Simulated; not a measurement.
**GaP: how the settings move a relaxation**

Aim: see which settings change the result for GaP, by how much, and at what cost.

Computed with an electronic-structure code (reference: DFT, PBEsol, PAW with the program's default frozen-core files, scalar-relativistic; relaxation of cell and atoms, unless a step's input says otherwise).

## (1) The structure to begin with

It takes space group F-43m (No. 216, cubic). Conventional cell: a = 5.451 Å, b = 5.451 Å, c = 5.451 Å, α = 90.00°, β = 90.00°, γ = 90.00°. Ga (site symmetry -43m) is surrounded by 4 P at 2.36 Å. Around P (site symmetry -43m) lie 4 Ga at 2.36 Å.

As a file:

```cif
data_structure
_symmetry_space_group_name_H-M 'F-43m'
_symmetry_Int_Tables_number 216
_cell_length_a 5.4505
_cell_length_b 5.4505
_cell_length_c 5.4505
_cell_angle_alpha 90.000
_cell_angle_beta 90.000
_cell_angle_gamma 90.000
_cell_volume 161.92
loop_
_atom_site_label
_atom_site_type_symbol
_atom_site_symmetry_multiplicity
_atom_site_Wyckoff_symbol
_atom_site_fract_x
_atom_site_fract_y
_atom_site_fract_z
_atom_site_occupancy
Ga1 Ga 4 a 0.00000 0.00000 0.00000 1
P1 P 4 c 0.25000 0.25000 0.25000 1
```

## (2) Baseline

File input.yaml:

```yaml
crystal:
  lattice:
    - [0.0, 2.72525, 2.72525]
    - [2.72525, 0.0, 2.72525]
    - [2.72525, 2.72525, 0.0]
  atoms:
    - { symbol: Ga, position: [0.0, 0.0, 0.0] }
    - { symbol: P, position: [0.75, 0.75, 0.75] }
kpoints:
  mp_grid: { grid: [12, 12, 12] }
scf:
  occupations: { method: fermi_dirac, width: 0.1 }
hamiltonian:
  xc: pbesol
  pseudopotentials: { kind: paw }
relax:
  f_tol: 0.002
  max_steps: 80
  cell: {}
output:
  forces: true
  stress: true
```

Launch:

```
dft run input.yaml --threads 1 --pin off --max-ram 3072MiB --backend cpu --events-out ev --progress --plain --runs-dir out
```

Excerpt of the output:

```text
[...]
Basis set: ecut = 420 eV, 749 PW (Γ), exchange–correlation on 54×54×54 points (8 copies of the dense FFT grid, shifted against one another)
[...]
k-points: 72 of 1728 (time reversal used)
[...]
SCF iter   1: F=—  HF=-4484.062115 eV  |F-HF|=—  |Δ(HF+E_count)|=         —  Δρ=4.54e-3  dr2=1.36e-2  ethr=1.77e-3  ⟨swp⟩=6.2  Hψ=6020  notcnv=0
preconditioner: auto → none  [insulator: Δε(μ)=1.408 eV  Ē_g=15.433 eV  σ=0.100 eV  W_gap=1.00  n_scr=14 (ndim 8)  ℏωp=24.8 eV  f_vac=0.011  D(μ)=0.00/eV (n_scr^D=0)  ε∞_Penn≈3.6]
SCF iter   2: F=—  HF=-4484.057111 eV  |F-HF|=—  |Δ(HF+E_count)|=   5.00e-3  Δρ=1.73e-3  dr2=9.73e-4  ethr=7.54e-5  ⟨swp⟩=2.2  Hψ=1798  notcnv=0
[...]
relax step   1: F+E_penalty+E_count = -4484.05693353 eV  Δ(F+E_penalty+E_count) = +0.000e0 eV  max|allowed force component| = 2.313e-16 eV/Å  Δτ_max = 0.0000 Å  P = -0.552 GPa  Ω = 40.481 Å³  (6 SCF iters, dr2 threshold 1.00e-7 eV, accepted)
[...]
relax step   2: F+E_penalty+E_count = -4484.05739854 eV  Δ(F+E_penalty+E_count) = -4.650e-4 eV  max|allowed force component| = 8.211e-17 eV/Å  Δτ_max = 0.0000 Å  P = -0.167 GPa  Ω = 40.295 Å³  energy of the carried Pulay correction = +4.703e-5 eV  (4 SCF iters
[...]
relax step   3: F+E_penalty+E_count = -4484.05746059 eV  Δ(F+E_penalty+E_count) = -6.205e-5 eV  max|allowed force component| = 7.864e-17 eV/Å  Δτ_max = 0.0000 Å  P = +0.002 GPa  Ω = 40.215 Å³  energy of the carried Pulay correction = +6.741e-5 eV  (4 SCF iters
[...]
SCF iter   4: F=—  HF=-4484.057394 eV  |F-HF|=—  |Δ(HF+E_count)|=  3.47e-10  Δρ=2.95e-7  dr2=3.61e-11  ethr=3.00e-12  ⟨swp⟩=2.0  Hψ=1600  notcnv=0
SCF iter   5: F=-4484.057394 eV  HF=-4484.057394 eV  |F-HF|=1.82e-12  |Δ(HF+E_count)|=  3.64e-12  Δρ=7.21e-8  dr2=1.20e-12  ethr=1.00e-12  ⟨swp⟩=6.1  Hψ=3935  notcnv=0
[...]
relax step   4: F+E_penalty+E_count = -4484.05739356 eV  Δ(F+E_penalty+E_count) = +6.703e-5 eV  max|allowed force component| = 7.980e-17 eV/Å  Δτ_max = 0.0000 Å  P = +0.001 GPa  Ω = 40.215 Å³  stress off target by 5.87e-4 GPa  SCF on the basis re-selected at t
[...]
SCF converged after 5 iterations
Free energy (F): -4484.057394 eV
[...]
E sigma→0 (E₀):  -4484.057382 eV
[...]
Fermi energy:    7.795500 eV
[...]
  P = ⅓ Tr σ = 0.0006 GPa (0.006 kbar)
--- Relaxed structure (3 steps of the walk, 3 accepted, 1 SCFs on fresh bases) ---
[...]
```

Run time: 13 s. Hardware: 1 thread of Arm Neoverse V1, shared host; peak memory 0.35 GiB.

## (3) Changed: mp_grid.grid [8, 8, 8], occupations.method fixed, mixing.algorithm anderson, mixing.beta 0.2, xc pbe

Edit input.yaml of step 2 so:

```diff
@@ -9,7 +9,8 @@
 kpoints:
-  mp_grid: { grid: [12, 12, 12] }
+  mp_grid: { grid: [8, 8, 8] }
 scf:
-  occupations: { method: fermi_dirac, width: 0.1 }
+  occupations: { method: fixed }
+  mixing: { algorithm: anderson, beta: 0.2 }
 hamiltonian:
-  xc: pbesol
+  xc: pbe
   pseudopotentials: { kind: paw }
```

Launch:

```
dft run input.yaml --threads 1 --pin off --max-ram 3072MiB --backend cpu --events-out ev --progress --plain --runs-dir out
```

The log of the run:

```text
Engine: dft
Pseudopotentials: kind: paw
Pseudopotential: Ga, paw, valence charge 13, recommended cutoff 420 eV (normal), Ga.paw
Pseudopotential: P, paw, valence charge 5, recommended cutoff 420 eV (normal), P.paw
Functional definition: PBE
  parameter kappa = 0.804
  parameter beta = 0.06672455060314922
  exchange = pbe_x(kappa = kappa, mu = beta*pi^2/3)
  correlation = pbe_c(beta = beta)
Crystal: 2 atoms, lattice volume = 40.481 Å³
Basis set: ecut = 420 eV, 749 PW (Γ), exchange–correlation on 54×54×54 points (8 copies of the dense FFT grid, shifted against one another)
Bands: 13, of which v1, the nominal top of the filled ones, is band 9 counted from 1 (8 counted from 0)
Symmetry: 24 space group operations
Space group: F-43m (ITA 216), of the structure as read, at distance tolerance 3.4e-5 Å
k-points: 29 of 512 (time reversal used)
Non-local potential: Ga, projectors of the file, l = 0: 2, l = 1: 2, l = 2: 3, l = 3: 1
Non-local potential: P, projectors of the file, l = 0: 2, l = 1: 2, l = 2: 2
PAW form: soft (Blöchl's): semilocal exchange-correlation on the pseudo side does not see the compensation charge
PAW one-centre angular grid: Ga, 590 points (default); XC on 64 Gauss nodes
PAW one-centre angular grid: P, 110 points (default); XC on 64 Gauss nodes
Initial density: superposition of atomic densities (neutral atoms: chi_scale 0, normalization atom), corrected by the library's trained network
Initial wavefunctions: pseudopotential atomic-orbital guess
Functional: x = pbe(κ = 0.804, μ = 0.2195149727645171), c = pbe(β = 0.06672455060314922)
SCF iter   1: F=—  HF=-4539.548909 eV  |F-HF|=—  |Δ(HF+E_count)|=         —  Δρ=1.57e-3  dr2=1.34e-3  ethr=1.77e-3  ⟨swp⟩=5.0  Hψ=1994  notcnv=0  defer=51
preconditioner: auto → none  [insulator: Δε(μ)=1.630 eV  Ē_g=15.513 eV  n_scr=14 (ndim 8)  ℏωp=24.8 eV  f_vac=0.011  ε∞_Penn≈3.5]
SCF iter   2: F=—  HF=-4539.547829 eV  |F-HF|=—  |Δ(HF+E_count)|=   1.08e-3  Δρ=1.10e-3  dr2=5.44e-4  ethr=7.43e-6  ⟨swp⟩=2.6  Hψ=969  notcnv=0  defer=55  κ⁻¹=1.0e0(r=1)
SCF iter   3: F=—  HF=-4539.547810 eV  |F-HF|=—  |Δ(HF+E_count)|=   1.85e-5  Δρ=7.24e-4  dr2=2.38e-4  ethr=3.02e-6  ⟨swp⟩=1.2  Hψ=384  notcnv=0  defer=51  κ⁻¹=7.5e-2(r=2)
SCF iter   4: F=—  HF=-4539.547867 eV  |F-HF|=—  |Δ(HF+E_count)|=   5.66e-5  Δρ=2.20e-4  dr2=1.71e-5  ethr=1.32e-6  ⟨swp⟩=2.2  Hψ=593  notcnv=0  defer=52  κ⁻¹=8.6e-5(r=3)
SCF iter   5: F=—  HF=-4539.547892 eV  |F-HF|=—  |Δ(HF+E_count)|=   2.50e-5  Δρ=8.65e-5  dr2=1.48e-6  ethr=9.48e-8  ⟨swp⟩=2.0  Hψ=662  notcnv=0  defer=45  κ⁻¹=8.3e-7(r=4)
SCF iter   6: F=—  HF=-4539.547891 eV  |F-HF|=—  |Δ(HF+E_count)|=   9.29e-7  Δρ=3.44e-5  dr2=3.45e-7  ethr=8.22e-9  ⟨swp⟩=2.0  Hψ=638  notcnv=0  defer=45  κ⁻¹=6.8e-7(r=5)
SCF iter   7: F=—  HF=-4539.547892 eV  |F-HF|=—  |Δ(HF+E_count)|=   9.51e-7  Δρ=3.77e-5  dr2=2.79e-7  ethr=5.56e-10  ⟨swp⟩=5.0  Hψ=1428  notcnv=0  κ⁻¹=1.5e-7(r=6)
SCF iter   8: F=-4539.547891 eV  HF=-4539.547891 eV  |F-HF|=1.24e-9  |Δ(HF+E_count)|=   3.74e-7  Δρ=3.68e-6  dr2=4.39e-9  ethr=5.56e-10  ⟨swp⟩=3.3  Hψ=1582  notcnv=0
SCF 1 converged in 8 iterations: F = -4539.547891 eV  dr2 = 4.39e-9
relax step   1: F+E_penalty+E_count = -4539.54789122 eV  Δ(F+E_penalty+E_count) = +0.000e0 eV  max|allowed force component| = 2.591e-16 eV/Å  Δτ_max = 0.0000 Å  P = +2.505 GPa  Ω = 40.481 Å³  (8 SCF iters, dr2 threshold 1.00e-7 eV, accepted)
Crystal: 2 atoms, lattice volume = 41.332 Å³
Basis set: ecut = 420 eV, 869 PW (Γ), exchange–correlation on 54×54×54 points (8 copies of the dense FFT grid, shifted against one another)
Initial density: handed on by an earlier stage of this run
Initial wavefunctions: those handed on with the density
iter 1 solved again at ethr=3.32e-6 eV; its pass at ethr=3.10e-3 eV (dr2=5.97e-4 eV) is discarded
SCF iter   1: F=—  HF=-4539.556353 eV  |F-HF|=—  |Δ(HF+E_count)|=         —  Δρ=1.04e-3  dr2=6.42e-4  ethr=3.32e-6  ⟨swp⟩=2.9  Hψ=2276  notcnv=0  defer=24
automatic band count: iteration 1 solves 12 bands in place of 13: the levels show a gap, and the empty bands left out lie too high to hold charge; the band table lists the bands solved (type scf.n_extra_bands for more)
preconditioner: auto → none  [insulator: Δε(μ)=1.604 eV  Ē_g=14.693 eV  n_scr=14 (ndim 8)  ℏωp=24.5 eV  f_vac=0.013  ε∞_Penn≈3.8]
SCF iter   2: F=—  HF=-4539.556273 eV  |F-HF|=—  |Δ(HF+E_count)|=   7.96e-5  Δρ=7.53e-4  dr2=3.11e-4  ethr=3.32e-6  ⟨swp⟩=1.0  Hψ=348  notcnv=0  defer=23  κ⁻¹=1.0e0(r=1)
SCF iter   3: F=—  HF=-4539.556241 eV  |F-HF|=—  |Δ(HF+E_count)|=   3.20e-5  Δρ=2.94e-4  dr2=3.57e-5  ethr=1.73e-6  ⟨swp⟩=2.0  Hψ=512  notcnv=0  defer=23  κ⁻¹=4.8e-4(r=2)
SCF iter   4: F=—  HF=-4539.556248 eV  |F-HF|=—  |Δ(HF+E_count)|=   6.42e-6  Δρ=9.42e-5  dr2=4.09e-6  ethr=1.98e-7  ⟨swp⟩=2.8  Hψ=588  notcnv=0  defer=18  κ⁻¹=2.8e-5(r=3)
SCF iter   5: F=—  HF=-4539.556249 eV  |F-HF|=—  |Δ(HF+E_count)|=   1.05e-6  Δρ=6.90e-5  dr2=2.69e-6  ethr=2.27e-8  ⟨swp⟩=2.0  Hψ=610  notcnv=0  defer=18  κ⁻¹=8.0e-7(r=4)
SCF iter   6: F=—  HF=-4539.556248 eV  |F-HF|=—  |Δ(HF+E_count)|=   8.71e-8  Δρ=6.55e-5  dr2=2.39e-6  ethr=1.49e-8  ⟨swp⟩=1.0  Hψ=348  notcnv=0  defer=18  κ⁻¹=4.7e-8(r=5)
SCF iter   7: F=—  HF=-4539.556248 eV  |F-HF|=—  |Δ(HF+E_count)|=   2.92e-8  Δρ=5.58e-5  dr2=1.88e-6  ethr=1.33e-8  ⟨swp⟩=1.0  Hψ=348  notcnv=0  defer=18  κ⁻¹=1.1e-8(r=6)
SCF iter   8: F=-4539.556248 eV  HF=-4539.556248 eV  |F-HF|=1.64e-10  |Δ(HF+E_count)|=   5.21e-7  Δρ=4.92e-6  dr2=4.01e-9  ethr=1.11e-9  ⟨swp⟩=4.0  Hψ=1485  notcnv=0
SCF 2 converged in 8 iterations: F = -4539.556248 eV  dr2 = 4.01e-9
relax step   2: F+E_penalty+E_count = -4539.55624793 eV  Δ(F+E_penalty+E_count) = -8.357e-3 eV  max|allowed force component| = 1.064e-16 eV/Å  Δτ_max = 0.0000 Å  P = +0.753 GPa  Ω = 41.332 Å³  energy of the carried Pulay correction = -2.165e-4 eV  (8 SCF iters, dr2 threshold 2.00e-7 eV, accepted)
Crystal: 2 atoms, lattice volume = 41.709 Å³
iter 1 solved again at ethr=6.52e-7 eV; its pass at ethr=3.10e-3 eV (dr2=1.17e-4 eV) is discarded
SCF iter   1: F=—  HF=-4539.557096 eV  |F-HF|=—  |Δ(HF+E_count)|=         —  Δρ=4.43e-4  dr2=1.18e-4  ethr=6.52e-7  ⟨swp⟩=2.9  Hψ=2215  notcnv=0  defer=24
automatic band count: iteration 1 solves 12 bands in place of 13: the levels show a gap, and the empty bands left out lie too high to hold charge; the band table lists the bands solved (type scf.n_extra_bands for more)
preconditioner: auto → none  [insulator: Δε(μ)=1.580 eV  Ē_g=14.657 eV  n_scr=14 (ndim 8)  ℏωp=24.4 eV  f_vac=0.013  ε∞_Penn≈3.8]
SCF iter   2: F=—  HF=-4539.557081 eV  |F-HF|=—  |Δ(HF+E_count)|=   1.48e-5  Δρ=3.24e-4  dr2=5.82e-5  ethr=6.52e-7  ⟨swp⟩=1.0  Hψ=348  notcnv=0  defer=24  κ⁻¹=1.0e0(r=1)
SCF iter   3: F=—  HF=-4539.557076 eV  |F-HF|=—  |Δ(HF+E_count)|=   5.39e-6  Δρ=1.25e-4  dr2=6.70e-6  ethr=3.23e-7  ⟨swp⟩=2.0  Hψ=462  notcnv=0  defer=24  κ⁻¹=3.3e-4(r=2)
SCF iter   4: F=—  HF=-4539.557077 eV  |F-HF|=—  |Δ(HF+E_count)|=   1.40e-6  Δρ=5.74e-5  dr2=2.27e-6  ethr=3.72e-8  ⟨swp⟩=3.0  Hψ=617  notcnv=0  defer=24  κ⁻¹=1.4e-5(r=3)
SCF iter   5: F=—  HF=-4539.557078 eV  |F-HF|=—  |Δ(HF+E_count)|=   4.40e-7  Δρ=6.14e-5  dr2=2.64e-6  ethr=1.26e-8  ⟨swp⟩=2.1  Hψ=611  notcnv=0  defer=24  κ⁻¹=2.4e-6(r=4)
SCF iter   6: F=—  HF=-4539.557077 eV  |F-HF|=—  |Δ(HF+E_count)|=   7.16e-7  Δρ=3.22e-5  dr2=6.78e-7  ethr=1.26e-8  ⟨swp⟩=2.0  Hψ=409  notcnv=0  defer=24  κ⁻¹=3.9e-7(r=5)
SCF iter   7: F=-4539.557077 eV  HF=-4539.557077 eV  |F-HF|=3.68e-8  |Δ(HF+E_count)|=   2.12e-7  Δρ=8.34e-6  dr2=4.44e-8  ethr=1.11e-9  ⟨swp⟩=3.2  Hψ=1437  notcnv=0
SCF 3 converged in 7 iterations: F = -4539.557077 eV  dr2 = 4.44e-8
relax step   3: F+E_penalty+E_count = -4539.55707678 eV  Δ(F+E_penalty+E_count) = -8.289e-4 eV  max|allowed force component| = 9.021e-17 eV/Å  Δτ_max = 0.0000 Å  P = +0.038 GPa  Ω = 41.709 Å³  energy of the carried Pulay correction = -3.108e-4 eV  (7 SCF iters, dr2 threshold 2.00e-7 eV, accepted)
Initial wavefunctions: pseudopotential atomic-orbital guess (no wavefunctions were taken with the density)
iter 1 solved again at ethr=1.05e-6 eV; its pass at ethr=3.10e-3 eV (dr2=1.89e-4 eV) is discarded
SCF iter   1: F=—  HF=-4539.556291 eV  |F-HF|=—  |Δ(HF+E_count)|=         —  Δρ=3.43e-4  dr2=1.31e-6  ethr=1.05e-6  ⟨swp⟩=2.8  Hψ=2955  notcnv=0  defer=56
preconditioner: auto → none  [insulator: Δε(μ)=1.583 eV  Ē_g=15.379 eV  n_scr=14 (ndim 8)  ℏωp=24.4 eV  f_vac=0.011  ε∞_Penn≈3.5]
SCF iter   2: F=—  HF=-4539.556692 eV  |F-HF|=—  |Δ(HF+E_count)|=   4.01e-4  Δρ=2.74e-4  dr2=7.81e-7  ethr=7.27e-9  ⟨swp⟩=2.7  Hψ=631  notcnv=0  defer=48  κ⁻¹=1.0e0(r=1)
SCF iter   3: F=—  HF=-4539.557255 eV  |F-HF|=—  |Δ(HF+E_count)|=   5.63e-4  Δρ=1.23e-4  dr2=1.90e-7  ethr=4.34e-9  ⟨swp⟩=3.0  Hψ=688  notcnv=0  defer=51  κ⁻¹=5.5e-3(r=2)
SCF iter   4: F=—  HF=-4539.557388 eV  |F-HF|=—  |Δ(HF+E_count)|=   1.34e-4  Δρ=1.35e-5  dr2=1.45e-8  ethr=1.05e-9  ⟨swp⟩=2.0  Hψ=473  notcnv=0  defer=51  κ⁻¹=5.2e-5(r=3)
SCF iter   5: F=—  HF=-4539.557390 eV  |F-HF|=—  |Δ(HF+E_count)|=   1.39e-6  Δρ=2.99e-6  dr2=4.72e-9  ethr=8.05e-11  ⟨swp⟩=2.0  Hψ=640  notcnv=0  defer=51  κ⁻¹=1.1e-5(r=4)
SCF iter   6: F=—  HF=-4539.557390 eV  |F-HF|=—  |Δ(HF+E_count)|=   4.61e-9  Δρ=2.02e-6  dr2=1.20e-9  ethr=2.62e-11  ⟨swp⟩=2.9  Hψ=652  notcnv=0  defer=51  κ⁻¹=7.2e-6(r=5)
SCF iter   7: F=—  HF=-4539.557390 eV  |F-HF|=—  |Δ(HF+E_count)|=   4.40e-9  Δρ=5.74e-7  dr2=7.55e-11  ethr=6.65e-12  ⟨swp⟩=2.0  Hψ=640  notcnv=0  defer=51  κ⁻¹=5.5e-7(r=6)
SCF iter   8: F=-4539.557390 eV  HF=-4539.557390 eV  |F-HF|=3.64e-12  |Δ(HF+E_count)|=   1.41e-9  Δρ=9.84e-8  dr2=6.63e-12  ethr=1.00e-12  ⟨swp⟩=6.9  Hψ=1699  notcnv=0
SCF 4 converged in 8 iterations: F = -4539.557390 eV  dr2 = 6.63e-12
relax step   4: F+E_penalty+E_count = -4539.55738961 eV  Δ(F+E_penalty+E_count) = -3.128e-4 eV  max|allowed force component| = 8.558e-17 eV/Å  Δτ_max = 0.0000 Å  P = +0.041 GPa  Ω = 41.709 Å³  stress off target by 4.13e-2 GPa  SCF on the basis re-selected at this cell (its energy is not comparable with the rows above)  (8 SCF iters)
basis re-selected at this cell: Δ(F+E_penalty+E_count) = -3.128e-4 eV, ΔP = +0.004 GPa vs the last step (what re-selecting the basis moved, of the pressure what is left beyond the Pulay correction that the steps carried, after the strain that the cell walked since its last selection, with what the two solves' SCF thresholds leave and, on support functions, any second-order correction that the steps lacked; it is no measure of the basis error at this ecutwfc). This SCF's stress stands 4.13e-2 GPa from its target on what of the cell is left free (relax.cell.stress_tol is 5.00e-2 GPa) and its largest allowed force component is 8.56e-17 eV/Å (relax.f_tol is 2.00e-3 eV/Å): within both
SCF converged after 8 iterations
Stability not checked: this state was not tested for a lower state beside it, because the mixer in use, unlike msr1, does not test its closes by its own steps (another_mixer; see scf.mixing.algorithm and scf.lower_state_search)
Free energy (F): -4539.557390 eV
Harris-Foulkes:  -4539.557390 eV  (|F-HF|=3.64e-12)
Internal energy: -4539.557390 eV  (E = F + TS)
E sigma→0 (E₀):  -4539.557390 eV
Fermi energy:    6.713634 eV
--- Per-component energies (eV) ---
  E_band       = -63.676927
  E_kinetic    = 185.391152
  E_local      = -2220.436511  (includes V_loc(G=0)·N_el)
  E_nonlocal   = 458.828491
  E_hartree    = 1025.156047
  E_xc         = -130.312579
  E_vxc        = -118.411918  (∫ρ·V_xc dr)
  E_paw        = -2558.555106  (= ΣΔE_a)
  E_vpaw       = -419.360022  (= ΣTr[D̂ρ^β])
  E_aug_tail   = -0.000086  (compensation charges beyond the density's cutoff)
  E_ewald      = -1299.628798
  E_smearing   = -0.000000  (= −TS)
  E_closure    = -0.000000  (closes the sum)
  Σ components = -4539.557390   (vs F -4539.557390, Δ=0.00e0)
--- Forces (eV/Å), atoms counted from 1 ---
  atom   1  Ga    -0.00000000     0.00000000     0.00000000
  atom   2  P      0.00000000    -0.00000000    -0.00000000
  max |Σ_I F_I| component: 4.63e-17 eV/Å
--- Stress (GPa, compression-positive) ---
        0.041310       0.000000       0.000000
        0.000000       0.041310       0.000000
        0.000000       0.000000       0.041310
  P = ⅓ Tr σ = 0.0413 GPa (0.413 kbar)
--- Relaxed structure (3 steps of the walk, 3 accepted, 1 SCFs on fresh bases) ---
  F+E_penalty+E_count = -4539.55738961 eV   max|allowed force component| = 8.558e-17 eV/Å   (the final SCF, on the basis selected at the relaxed cell)
  cell:  # Å, volume = 41.7093 Å³
    - [1.9871950928292798e-33, 2.7525441401525303, 2.7525441401525303]
    - [2.7525441401525303, 5.70681667684306e-33, 2.7525441401525303]
    - [2.7525441401525303, 2.7525441401525303, 3.159130660395266e-33]
  atoms:
    - { symbol: Ga, position: [1.1631078617144575e-33, -9.746549423480645e-34, -1.1454404005238582e-33] }
    - { symbol: P, position: [0.75, 0.75, 0.75] }
```

Run time: 6.9 s. Hardware: 1 thread of Arm Neoverse V1, shared host; peak memory 0.3 GiB.

Total energies don't compare across a change of functional; the gap on the mesh goes from 1.46 to 1.58 eV and the final volume goes from 40.21 to 41.71 Å³. The k-point mesh and smearing changed too. Cost: 31 SCF cycles against 19, 6.9 s against 13 s.

## (4) Side by side

```csv
run,ending,energy change,pressure (GPa),gap (eV),force (eV/Å),cycles,time
reference,converged,-,0.0,1.46,0.00,19,13 s
"1: mp_grid.grid [8, 8, 8], occupations.method fixed, mixing.algorithm anderson, mixing.beta 0.2, xc pbe",converged,not comparable,0.0,1.58,0.00,31,6.9 s
```

After a change of functional the difference of the totals has no physical meaning; the gap on the mesh goes from 1.46 to 1.58 eV and the final volume goes from 40.21 to 41.71 Å³. The k-point mesh and smearing changed too. Cost: 31 SCF cycles against 19, 6.9 s against 13 s.
